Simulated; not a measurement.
Geometry optimisation, DFT PBE-D3(BJ), scalar-relativistic, plane waves, PAW.

input.yaml

```yaml
crystal:
  lattice:
    - [6.619841, 0.0, 0.0]
    - [0.0, 6.619841, 0.0]
    - [0.0, 0.0, 5.995332]
  atoms:
    - { symbol: Zr, position: [0.0, 0.0, 0.0] }
    - { symbol: Zr, position: [0.0, 0.50000003, 0.25000001] }
    - { symbol: Si, position: [0.0, 0.0, 0.50000002] }
    - { symbol: Si, position: [0.50000003, 0.0, 0.25000001] }
    - { symbol: O, position: [0.50000003, 0.31597727, 0.82070011] }
    - { symbol: O, position: [0.68402279, 0.0, 0.07070008] }
    - { symbol: O, position: [0.31597727, 0.0, 0.07070008] }
    - { symbol: O, position: [0.0, 0.18402276, 0.32070009] }
    - { symbol: O, position: [0.31597727, 0.50000003, 0.17929993] }
    - { symbol: O, position: [0.50000003, 0.18402276, 0.42929993] }
    - { symbol: O, position: [0.50000003, 0.8159773, 0.42929993] }
    - { symbol: O, position: [0.18402276, 0.0, 0.67929994] }
    - { symbol: Zr, position: [0.50000003, 0.50000003, 0.50000002] }
    - { symbol: Zr, position: [0.50000003, 0.0, 0.75000003] }
    - { symbol: Si, position: [0.50000003, 0.50000003, 0.0] }
    - { symbol: Si, position: [0.0, 0.50000003, 0.75000003] }
    - { symbol: O, position: [0.0, 0.8159773, 0.32070009] }
    - { symbol: F, position: [1.18402282, 0.50000003, 0.5707001], spin: 1.0 }
    - { symbol: O, position: [0.50000003, 0.68402279, 0.82070011] }
    - { symbol: O, position: [0.8159773, 0.0, 0.67929994] }
    - { symbol: O, position: [0.0, 0.68402279, 0.92929995] }
    - { symbol: O, position: [0.0, 0.31597727, 0.92929995] }
    - { symbol: O, position: [0.68402279, 0.50000003, 0.17929993] }
magnetization:
  spin_polarized: true
total_charge: 2
basis:
  ecutwfc: 420.0
kpoints:
  mp_grid: { grid: [2, 2, 2] }
hamiltonian:
  xc: pbe
  dispersion: d3bj
  pseudopotentials: { kind: paw, paw: { folder: soft_1 } }
scf:
  occupations: { method: gaussian, width: 0.02 }
  lower_state_search: "off"
relax:
  f_tol: 0.03
  max_steps: 60
  adjacent_minimum: "off"
output:
  write_density: true
  write_potential: true
  elf: true
  volumetric_format: npy
```

Run as:

```bash
$ dft run input.yaml --threads 4 --pin off --max-ram 10240MiB --backend cpu --events-out ev --progress --plain --runs-dir out
```

Task: Where does it end, and by what steps?

Result: It converged. Limits of this set-up: coarse k mesh, a small cell, in which the defect meets its images, charged cell in a uniform background, uncorrected. After 5 steps the energy has fallen by 0.936 eV; Si16 moved furthest, 0.24 Å.

```json
{"step": "0", "energy less start (eV)": "0.0000", "largest force component (eV/Å)": "3.503", "accepted": "yes"}
{"step": "1", "energy less start (eV)": "-0.7592", "largest force component (eV/Å)": "1.261", "accepted": "yes"}
{"step": "2", "energy less start (eV)": "-0.8985", "largest force component (eV/Å)": "0.570", "accepted": "yes"}
{"step": "3", "energy less start (eV)": "-0.9274", "largest force component (eV/Å)": "0.198", "accepted": "yes"}
{"step": "4", "energy less start (eV)": "-0.9343", "largest force component (eV/Å)": "0.084", "accepted": "yes"}
{"step": "5", "energy less start (eV)": "-0.9357", "largest force component (eV/Å)": "0.028", "accepted": "yes"}
```

```xyz
23
Lattice="6.6198 0.0000 0.0000 0.0000 6.6198 0.0000 0.0000 0.0000 5.9953" Properties=species:S:1:pos:R:3
Zr -0.022 0.000 -0.030
Zr 0.068 3.310 1.313
Si 0.003 0.000 2.988
Si 3.296 0.000 1.516
O 3.442 2.124 4.906
O 4.536 0.000 0.445
O 2.067 0.000 0.428
O -0.004 1.292 1.954
O 2.130 3.310 1.091
O 3.293 1.248 2.595
O 3.293 5.372 2.595
O 1.221 0.000 4.081
Zr 3.353 3.310 3.011
Zr 3.309 0.000 4.519
Si 3.397 3.310 0.044
Si -0.234 3.310 4.473
O -0.004 5.327 1.954
F 7.733 3.310 3.461
O 3.442 4.496 4.906
O 5.394 0.000 4.067
O -0.062 4.531 5.497
O -0.062 2.088 5.497
O 4.583 3.310 1.216
```

Time of the run: 58 s on 4 threads of Arm Neoverse V1, with other jobs on the host, peak memory 0.98 GiB.
